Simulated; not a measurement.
**BeBH (triplet): from Hartree-Fock to the top rungs at scale of all distances = 1.490, cc-pVDZ**

Aim: climb from Hartree-Fock through coupled cluster and multireference methods for BeBH (triplet) at one geometry and basis, and see what each rung misses.

Program: an electronic-structure code, Gaussian basis. Level of theory: cc-pVDZ, core rule «outside noble gas», up to 2 orbitals frozen. These are calculated values, not measurements.

To be run: UHF; CCSD(T) on ROHF; CCSD(T) on UHF; BCCD(T) on ROHF; CISD as a restricted active space (open shells left free, so some higher excitations enter); CCSDT(Q) on ROHF; CCSDT(Q) on UHF; CASSCF and MRCISD+Q, 4 electrons in 4 orbitals; CASSCF and NEVPT2, 4 electrons in 4 orbitals; CASSCF and MRCISD+Q, 6 electrons in 9 orbitals; CASSCF and MRCISD+Q(relaxed), 6 electrons in 9 orbitals; CASSCF and NEVPT2, 6 electrons in 9 orbitals; Full CI.

27 further runs of the same task are left out: 9 for a known fault of the program, 10 that didn't finish, 8 set aside as unsound or not needed. Runs told in other sessions of the task aren't counted.

## Step 1: The system

The geometry derives from a PBE0/def2-TZVP stationary point (not a proven minimum). All distances are scaled together.

3 atoms, charge 0, spin multiplicity 3.

Atoms are counted from 1 here; the program's logs count them from 0.

No contacts short enough for the rule that draws bonds.

In the tables R marks a restricted open-shell determinant and U an unrestricted one; 'valence' is the active space of 6 electrons in 9 orbitals; 'pair' is the active space of 4 electrons in 4 orbitals; energies count from the table's Hartree-Fock row.

## Step 2: UHF

Contents of in.yaml:

```yaml
crystal:
  periodic: [false, false, false]
  atoms:
    - {symbol: B, position_ang: [0.000000, 0.000000, 0.309631]}
    - {symbol: Be, position_ang: [0.000000, 0.000000, -2.391460]}
    - {symbol: H, position_ang: [0.000000, 0.000000, 2.081829]}
basis:
  gaussian: {orbitals: cc-pVDZ}
magnetization: {spin_polarized: true, initial_magnetization: 2}
hamiltonian: {xc: hf}
output: {orbitals: {seedname: orbitals}}
```

Started as:

```bash
dft run in.yaml --threads 1 --pin off --events-out ev --progress --plain --max-ram 2393MiB
```

Output:

```text
Functional definition: HF
  name "HF"
  cite "Fock, Z. Phys. 61, 126 (1930) doi:10.1007/BF01340294"
  parent pbe
  exchange = exact_x
  correlation = 0
307 factors; integrals over basis functions are off by at most 1.8e-3 eV
mean field evaluation 1: about -1077.3656 eV, gradient 5.7e0 eV
mean field evaluation 2: about -1077.3699 eV, gradient 5.7e0 eV
mean field evaluation 4: about -1078.3246 eV, gradient 1.9e0 eV
mean field evaluation 8: about -1078.5757 eV, gradient 2.0e-1 eV
mean field evaluation 16: about -1072.6553 eV, gradient 9.0e0 eV
mean field evaluation 32: about -1072.8204 eV, gradient 9.0e0 eV
mean field evaluation 64: about -1073.6824 eV, gradient 5.2e0 eV
mean field evaluation 96: about -1078.3118 eV, gradient 1.9e0 eV
mean field evaluation 128: about -1078.2132 eV, gradient 3.9e0 eV
mean field -1078.57903059 eV, -39.6370482871 hartree, gradient 5.4e-5 eV, S^2 2.306840; 4 other end points of the search recorded, 0 dependent functions left out
reference -1078.57903059 eV, -39.6370482871 hartree; 6, 4 occupied and 27, 29 virtual orbitals, 307 factors
Total energy: -1078.57903059 eV, -39.6370482871 hartree
```

Run time: 0.33 s. Hardware: 1 thread of Arm Neoverse V1, shared host.

From the report: ⟨S²⟩ of the determinant 2.307 (pure triplet: 2.00).

## Step 3: CCSD(T) on ROHF

in.yaml, as its differences from that of step 2:

```diff
@@ -8,4 +8,3 @@
   gaussian: {orbitals: cc-pVDZ}
-magnetization: {spin_polarized: true, initial_magnetization: 2}
-hamiltonian: {xc: hf}
-output: {orbitals: {seedname: orbitals}}
+magnetization: {spin_polarized: false, initial_magnetization: 2}
+correlation: {method: ccsd_t, electrons: outside_noble_gas}
```

Launched as before.

Output, shortened:

```text
Functional definition: HF
  name "HF"
  cite "Fock, Z. Phys. 61, 126 (1930) doi:10.1007/BF01340294"
  parent pbe
[...]
307 factors; integrals over basis functions are off by at most 1.8e-3 eV
[...]
mean field -1077.99965053 eV, -39.6157564625 hartree, gradient 5.5e-6 eV, S^2 2.000000; 18 other end points of the search recorded, 0 dependent functions left out
[...]
determinant -1077.99965053 eV, -39.6157564625 hartree, with singles and doubles -1081.45321513 eV, -39.7426726209 hartree
determinant -1077.93305669 eV, -39.6133091841 hartree, with singles and doubles -1081.51406313 eV, -39.7449087433 hartree
determinant -1077.92867155 eV, -39.6131480330 hartree, with singles and doubles -1081.50854277 eV, -39.7447058741 hartree
determinant -1076.34014997 eV, -39.5547709419 hartree, with singles and doubles -1079.65353173 eV, -39.6765354756 hartree
[...]
determinant -1074.59435629 eV, -39.4906142075 hartree, with singles and doubles -1078.48906914 eV, -39.6337422646 hartree
determinant -1077.99965053 eV, -39.6157564625 hartree, with singles and doubles -1081.46770346 eV, -39.7432050569 hartree
determinant -1077.93305669 eV, -39.6133091841 hartree, with singles and doubles -1081.51749978 eV, -39.7450350380 hartree
determinant -1077.92867155 eV, -39.6131480330 hartree, with singles and doubles -1081.50953431 eV, -39.7447423126 hartree
2 core orbitals not correlated: weight in the atoms' cores, before any rotation towards them, 1.000 or more for the frozen orbitals, at most 0.000 for the correlated occupied ones
reference -1077.93305669 eV, -39.6133091841 hartree; 4, 2 occupied and 27, 29 virtual orbitals, 307 factors
second order -2.32165113 eV of doubles, -0.16218293 eV of singles
cycle   1  -3.58444629 eV  change   -3.2e-6 eV  update   3.2e-6
perturbative correction -0.13465270 eV, -0.0049483953 hartree
Total energy: -1081.65215567 eV, -39.7499835508 hartree
```

It took 2.5 s on 1 thread of Arm Neoverse V1, shared host.

From the report: correlation -3.7191 eV; T1 0.077; largest double amplitude 0.14.

## Step 4: CCSD(T) on UHF

in.yaml, as its differences from that of step 3:

```diff
@@ -8,3 +8,3 @@
   gaussian: {orbitals: cc-pVDZ}
-magnetization: {spin_polarized: false, initial_magnetization: 2}
+magnetization: {spin_polarized: true, initial_magnetization: 2}
 correlation: {method: ccsd_t, electrons: outside_noble_gas}
```

Same command.

Output, shortened:

```text
Functional definition: HF
  name "HF"
  cite "Fock, Z. Phys. 61, 126 (1930) doi:10.1007/BF01340294"
  parent pbe
[...]
307 factors; integrals over basis functions are off by at most 1.8e-3 eV
[...]
mean field -1078.57903059 eV, -39.6370482871 hartree, gradient 2.2e-6 eV, S^2 2.306841; 8 other end points of the search recorded, 0 dependent functions left out
determinant -1078.57903059 eV, -39.6370482871 hartree, with singles and doubles -1081.53101212 eV, -39.7455316075 hartree
determinant -1076.70873986 eV, -39.5683163705 hartree, with singles and doubles -1079.66935396 eV, -39.6771169319 hartree
determinant -1075.49872220 eV, -39.5238490418 hartree, with singles and doubles -1079.34272988 eV, -39.6651137182 hartree
2 core orbitals not correlated: weight in the atoms' cores, before any rotation towards them, 1.000 or more for the frozen orbitals, at most 0.000 for the correlated occupied ones
reference -1078.57903059 eV, -39.6370482871 hartree; 4, 2 occupied and 27, 29 virtual orbitals, 307 factors
second order -1.80789260 eV of doubles, -0.00000000 eV of singles
cycle   1  -2.95101091 eV  change    9.7e-4 eV  update   3.5e-3
[...]
cycle  13  -2.95372913 eV  change   -1.6e-6 eV  update   2.9e-6
perturbative correction -0.11139355 eV, -0.0040936375 hartree
Total energy: -1081.64415328 eV, -39.7496894681 hartree
```

It took 1.2 s on 1 thread of Arm Neoverse V1, shared host.

From the report: ⟨S²⟩ of the determinant 2.307 (pure triplet: 2.00); correlation -3.0651 eV; T1 0.069; largest double amplitude 0.12.

## Step 5: BCCD(T) on ROHF

in.yaml, as its differences from that of step 4:

```diff
@@ -8,3 +8,3 @@
   gaussian: {orbitals: cc-pVDZ}
-magnetization: {spin_polarized: true, initial_magnetization: 2}
-correlation: {method: ccsd_t, electrons: outside_noble_gas}
+magnetization: {spin_polarized: false, initial_magnetization: 2}
+correlation: {method: bccd_t, electrons: outside_noble_gas}
```

Launched as before.

Output, shortened:

```text
Functional definition: HF
  name "HF"
  cite "Fock, Z. Phys. 61, 126 (1930) doi:10.1007/BF01340294"
  parent pbe
[...]
307 factors; integrals over basis functions are off by at most 1.8e-3 eV
[...]
mean field -1077.99965053 eV, -39.6157564625 hartree, gradient 5.5e-6 eV, S^2 2.000000; 18 other end points of the search recorded, 0 dependent functions left out
[...]
determinant -1077.99965053 eV, -39.6157564625 hartree, with singles and doubles -1081.45321513 eV, -39.7426726209 hartree
determinant -1077.93305669 eV, -39.6133091841 hartree, with singles and doubles -1081.51406313 eV, -39.7449087433 hartree
determinant -1077.92867155 eV, -39.6131480330 hartree, with singles and doubles -1081.50854277 eV, -39.7447058741 hartree
determinant -1076.34014997 eV, -39.5547709419 hartree, with singles and doubles -1079.65353173 eV, -39.6765354756 hartree
[...]
determinant -1074.59435629 eV, -39.4906142075 hartree, with singles and doubles -1078.48906914 eV, -39.6337422646 hartree
determinant -1077.99965053 eV, -39.6157564625 hartree, with singles and doubles -1081.46770346 eV, -39.7432050569 hartree
determinant -1077.93305669 eV, -39.6133091841 hartree, with singles and doubles -1081.51749978 eV, -39.7450350380 hartree
determinant -1077.92867155 eV, -39.6131480330 hartree, with singles and doubles -1081.50953431 eV, -39.7447423126 hartree
2 core orbitals not correlated: weight in the atoms' cores, before any rotation towards them, 1.000 or more for the frozen orbitals, at most 0.000 for the correlated occupied ones
reference -1077.93305669 eV, -39.6133091841 hartree; 4, 2 occupied and 27, 29 virtual orbitals, 307 factors
second order -2.32165113 eV of doubles, -0.16218293 eV of singles
cycle   1  -3.60855144 eV  change   -2.4e-2 eV  update   2.3e-2
[...]
cycle  16  -3.57190223 eV  change   -3.5e-6 eV  update   4.6e-6
perturbative correction -0.14015477 eV, -0.0051505927 hartree
Total energy: -1081.64511369 eV, -39.7497247628 hartree
```

Run time: 2.9 s. Hardware: 1 thread of Arm Neoverse V1, shared host.

From the report: correlation -3.7121 eV; largest double amplitude 0.13.

## Step 6: CISD as a restricted active space (open shells left free, so some higher excitations enter)

in.yaml, as its differences from that of step 5:

```diff
@@ -9,2 +9,2 @@
 magnetization: {spin_polarized: false, initial_magnetization: 2}
-correlation: {method: bccd_t, electrons: outside_noble_gas}
+correlation: {active_space: {ras: {orbitals: [2, 2, 27], electrons: 6, max_holes: 2, max_particles: 2}, fixed_orbitals: true}}
```

Same command.

Output, shortened:

```text
Functional definition: HF
  name "HF"
  cite "Fock, Z. Phys. 61, 126 (1930) doi:10.1007/BF01340294"
  parent pbe
[...]
307 factors; integrals over basis functions are off by at most 1.8e-3 eV
[...]
mean field -1077.99965053 eV, -39.6157564625 hartree, gradient 5.5e-6 eV, S^2 2.000000; 12 other end points of the search recorded, 0 dependent functions left out
reference -1077.99965053 eV, -39.6157564625 hartree; 6, 4 occupied and 27, 29 virtual orbitals, 307 factors
state -1081.26765520 eV, -39.7358534191 hartree
Total energy: -1081.26765520 eV, -39.7358534191 hartree
```

Run time: 1 s. Hardware: 1 thread of Arm Neoverse V1, shared host.

From the report: 8,248 determinants.

## Step 7: CCSDT(Q) on ROHF

in.yaml, as its differences from that of step 6:

```diff
@@ -9,2 +9,2 @@
 magnetization: {spin_polarized: false, initial_magnetization: 2}
-correlation: {active_space: {ras: {orbitals: [2, 2, 27], electrons: 6, max_holes: 2, max_particles: 2}, fixed_orbitals: true}}
+correlation: {method: ccsdt_q, electrons: outside_noble_gas}
```

Same command.

Output, shortened:

```text
Functional definition: HF
  name "HF"
  cite "Fock, Z. Phys. 61, 126 (1930) doi:10.1007/BF01340294"
  parent pbe
[...]
577 factors; integrals over basis functions are off by at most 2.0e-7 eV
[...]
mean field -1077.99967998 eV, -39.6157575447 hartree, gradient 5.9e-6 eV, S^2 2.000000; 18 other end points of the search recorded, 0 dependent functions left out
[...]
determinant -1077.99967998 eV, -39.6157575447 hartree, with singles and doubles -1081.45326690 eV, -39.7426745230 hartree
determinant -1077.93306525 eV, -39.6133094987 hartree, with singles and doubles -1081.51412421 eV, -39.7449109879 hartree
determinant -1077.92868366 eV, -39.6131484781 hartree, with singles and doubles -1081.50860408 eV, -39.7447081272 hartree
determinant -1076.34022271 eV, -39.5547736151 hartree, with singles and doubles -1079.65358886 eV, -39.6765375752 hartree
[...]
determinant -1074.59441654 eV, -39.4906164215 hartree, with singles and doubles -1078.48915160 eV, -39.6337452952 hartree
determinant -1077.99967998 eV, -39.6157575447 hartree, with singles and doubles -1081.46775824 eV, -39.7432070700 hartree
determinant -1077.93306525 eV, -39.6133094987 hartree, with singles and doubles -1081.51756001 eV, -39.7450372515 hartree
determinant -1077.92868366 eV, -39.6131484781 hartree, with singles and doubles -1081.50959576 eV, -39.7447445705 hartree
[...]
2 core orbitals not correlated: weight in the atoms' cores, before any rotation towards them, 1.000 or more for the frozen orbitals, at most 0.000 for the correlated occupied ones
reference -1077.93306525 eV, -39.6133094987 hartree; 4, 2 occupied and 27, 29 virtual orbitals, 577 factors
second order -2.32171566 eV of doubles, -0.16218787 eV of singles
cycle   1  -3.09113916 eV  change   -6.0e-1 eV  update   1.1e-1
[...]
cycle  26  -3.78581667 eV  change   -2.7e-8 eV  update   2.7e-7
perturbative correction -0.00895228 eV, -0.0003289904 hartree
Total energy: -1081.72783420 eV, -39.7527646855 hartree
```

Run time: 7.5 s. Hardware: 1 thread of Arm Neoverse V1, shared host.

From the report: correlation -3.7948 eV; T1 0.086; largest double amplitude 0.15.

## Step 8: CCSDT(Q) on UHF

in.yaml, as its differences from that of step 7:

```diff
@@ -8,3 +8,3 @@
   gaussian: {orbitals: cc-pVDZ}
-magnetization: {spin_polarized: false, initial_magnetization: 2}
+magnetization: {spin_polarized: true, initial_magnetization: 2}
 correlation: {method: ccsdt_q, electrons: outside_noble_gas}
```

The command is unchanged.

Output, shortened:

```text
Functional definition: HF
  name "HF"
  cite "Fock, Z. Phys. 61, 126 (1930) doi:10.1007/BF01340294"
  parent pbe
[...]
577 factors; integrals over basis functions are off by at most 2.0e-7 eV
[...]
mean field -1078.57906633 eV, -39.6370496004 hartree, gradient 2.2e-6 eV, S^2 2.306855; 8 other end points of the search recorded, 0 dependent functions left out
determinant -1078.57906633 eV, -39.6370496004 hartree, with singles and doubles -1081.53107468 eV, -39.7455339063 hartree
determinant -1076.70881285 eV, -39.5683190530 hartree, with singles and doubles -1079.66942188 eV, -39.6771194278 hartree
determinant -1075.49874263 eV, -39.5238497926 hartree, with singles and doubles -1079.34278237 eV, -39.6651156473 hartree
2 core orbitals not correlated: weight in the atoms' cores, before any rotation towards them, 1.000 or more for the frozen orbitals, at most 0.000 for the correlated occupied ones
reference -1078.57906633 eV, -39.6370496004 hartree; 4, 2 occupied and 27, 29 virtual orbitals, 577 factors
second order -1.80791481 eV of doubles, -0.00000000 eV of singles
cycle   1  -2.32247568 eV  change   -5.1e-1 eV  update   9.6e-2
[...]
cycle  27  -3.13793813 eV  change   -2.0e-7 eV  update   4.8e-7
perturbative correction -0.00979227 eV, -0.0003598591 hartree
Total energy: -1081.72679672 eV, -39.7527265587 hartree
```

Run time: 5.5 s. Hardware: 1 thread of Arm Neoverse V1, shared host.

From the report: ⟨S²⟩ of the determinant 2.307 (pure triplet: 2.00); correlation -3.1477 eV; T1 0.081; largest double amplitude 0.14.

## Step 9: CASSCF and MRCISD+Q, 4 electrons in 4 orbitals

in.yaml, as its differences from that of step 8:

```diff
@@ -8,3 +8,3 @@
   gaussian: {orbitals: cc-pVDZ}
-magnetization: {spin_polarized: true, initial_magnetization: 2}
-correlation: {method: ccsdt_q, electrons: outside_noble_gas}
+magnetization: {spin_polarized: false, initial_magnetization: 2}
+correlation: {method: fic_mrcisd_q, electrons: outside_noble_gas, active_space: {window: {electrons: 4, orbitals: 4}}}
```

Launched as before.

Output, shortened:

```text
Functional definition: HF
  name "HF"
  cite "Fock, Z. Phys. 61, 126 (1930) doi:10.1007/BF01340294"
  parent pbe
[...]
307 factors; integrals over basis functions are off by at most 1.8e-3 eV
[...]
mean field -1077.99965053 eV, -39.6157564625 hartree, gradient 5.5e-6 eV, S^2 2.000000; 12 other end points of the search recorded, 0 dependent functions left out
reference -1077.99965053 eV, -39.6157564625 hartree; 6, 4 occupied and 27, 29 virtual orbitals, 307 factors
state -1078.83009362 eV, -39.6462746831 hartree
contracted CI cycle   1: correlation 0.00000000 eV, 0.0000000000 hartree, residual 9.15e0 eV
contracted CI cycle   2: correlation -2.29443215 eV, -0.0843188265 hartree, residual 2.10e0 eV
contracted CI cycle   3: correlation -2.46083032 eV, -0.0904338464 hartree, residual 9.27e-1 eV
contracted CI cycle   4: correlation -2.49414041 eV, -0.0916579695 hartree, residual 4.14e-1 eV
[...]
contracted CI cycle   8: correlation -2.58456182 eV, -0.0949808949 hartree, residual 1.52e-2 eV
contracted CI cycle   9: correlation -2.58456936 eV, -0.0949811722 hartree, residual 6.14e-3 eV
contracted CI cycle  10: correlation -2.58457057 eV, -0.0949812164 hartree, residual 2.55e-3 eV
contracted CI cycle  11: correlation -2.58457076 eV, -0.0949812237 hartree, residual 1.00e-3 eV
contracted CI cycle  12: correlation -2.58457080 eV, -0.0949812249 hartree, residual 3.98e-4 eV
state -1078.78025700 eV, -39.6444432213 hartree; corrected -1081.67911770 eV, -39.7509743872 hartree
state -1078.78025700 eV, -39.6444432213 hartree; corrected -1081.67911770 eV, -39.7509743872 hartree
the orbitals are reached from a further start. From the first start the search ends at -1078.83008555 eV, -39.6462743866 hartree
WARN: the results are in doubt because another end's mean lies 0.050 eV lower, and its corrected mean 0.044 eV higher
Total energy: -1081.67911770 eV, -39.7509743872 hartree
In doubt: another end's mean lies 0.050 eV lower, and its corrected mean 0.044 eV higher
```

Run time: 1.5 s. Hardware: 1 thread of Arm Neoverse V1, shared host.

From the report: 18 determinants; active occupations 1.90, 1.00, 1.00, 0.10. Mind the lines of doubt at the end of the log.

## Step 10: CASSCF and NEVPT2, 4 electrons in 4 orbitals

in.yaml, as its differences from that of step 9:

```diff
@@ -9,2 +9,2 @@
 magnetization: {spin_polarized: false, initial_magnetization: 2}
-correlation: {method: fic_mrcisd_q, electrons: outside_noble_gas, active_space: {window: {electrons: 4, orbitals: 4}}}
+correlation: {method: sc_nevpt2, electrons: outside_noble_gas, active_space: {window: {electrons: 4, orbitals: 4}}}
```

Same command.

Output, shortened:

```text
Functional definition: HF
  name "HF"
  cite "Fock, Z. Phys. 61, 126 (1930) doi:10.1007/BF01340294"
  parent pbe
[...]
307 factors; integrals over basis functions are off by at most 1.8e-3 eV
[...]
mean field -1077.99965053 eV, -39.6157564625 hartree, gradient 5.5e-6 eV, S^2 2.000000; 12 other end points of the search recorded, 0 dependent functions left out
reference -1077.99965053 eV, -39.6157564625 hartree; 6, 4 occupied and 27, 29 virtual orbitals, 307 factors
state -1078.83009362 eV, -39.6462746831 hartree
state -1078.83009362 eV, -39.6462746831 hartree; corrected -1080.66399829 eV, -39.7136694369 hartree
state -1078.78025700 eV, -39.6444432213 hartree
state -1078.78025700 eV, -39.6444432213 hartree; corrected -1080.57155334 eV, -39.7102721474 hartree
state -1078.83009362 eV, -39.6462746831 hartree; corrected -1080.66399829 eV, -39.7136694369 hartree
Total energy: -1080.66399829 eV, -39.7136694369 hartree
```

It took 1.1 s on 1 thread of Arm Neoverse V1, shared host.

From the report: 18 determinants; active occupations 1.91, 1.00, 1.00, 0.09.

## Step 11: CASSCF and MRCISD+Q, 6 electrons in 9 orbitals

in.yaml, as its differences from that of step 10:

```diff
@@ -9,2 +9,2 @@
 magnetization: {spin_polarized: false, initial_magnetization: 2}
-correlation: {method: sc_nevpt2, electrons: outside_noble_gas, active_space: {window: {electrons: 4, orbitals: 4}}}
+correlation: {method: fic_mrcisd_q, electrons: outside_noble_gas, active_space: {window: {electrons: 6, orbitals: 9}, shells: [{species: B, l: s, shell: 2}, {species: B, l: p, shell: 2}, {species: Be, l: s, shell: 2}, {species: Be, l: p, shell: 2}, {species: H, l: s, shell: 1}]}}
```

The command is unchanged.

Output, shortened:

```text
Functional definition: HF
  name "HF"
  cite "Fock, Z. Phys. 61, 126 (1930) doi:10.1007/BF01340294"
  parent pbe
[...]
577 factors; integrals over basis functions are off by at most 2.0e-7 eV
[...]
mean field -1077.99967998 eV, -39.6157575447 hartree, gradient 5.9e-6 eV, S^2 2.000000; 12 other end points of the search recorded, 0 dependent functions left out
reference -1077.99967998 eV, -39.6157575447 hartree; 6, 4 occupied and 27, 29 virtual orbitals, 577 factors
state -1080.52885924 eV, -39.7087031682 hartree
contracted CI cycle   1: correlation 0.00000000 eV, 0.0000000000 hartree, residual 6.93e0 eV
contracted CI cycle   2: correlation -1.10392574 eV, -0.0405685226 hartree, residual 1.46e0 eV
contracted CI cycle   3: correlation -1.14759679 eV, -0.0421734043 hartree, residual 2.91e-1 eV
contracted CI cycle   4: correlation -1.14942837 eV, -0.0422407133 hartree, residual 6.39e-2 eV
contracted CI cycle   5: correlation -1.14951551 eV, -0.0422439157 hartree, residual 1.58e-2 eV
contracted CI cycle   6: correlation -1.14952053 eV, -0.0422441002 hartree, residual 3.77e-3 eV
contracted CI cycle   7: correlation -1.14952080 eV, -0.0422441103 hartree, residual 8.71e-4 eV
state -1080.52885924 eV, -39.7087031682 hartree; corrected -1081.71513894 eV, -39.7522981432 hartree
Total energy: -1081.71513894 eV, -39.7522981432 hartree
Checks for a lower state left out: starts, orbital_swaps
```

Wall time 4.4 s (1 thread of Arm Neoverse V1, shared host); peak memory 0.33 GiB.

From the report: 1,760 determinants; active occupations 1.91, 1.82, 1.00, 0.97, 0.11, 0.07, 0.05, 0.04, 0.03.

[end of part 1 of 2]
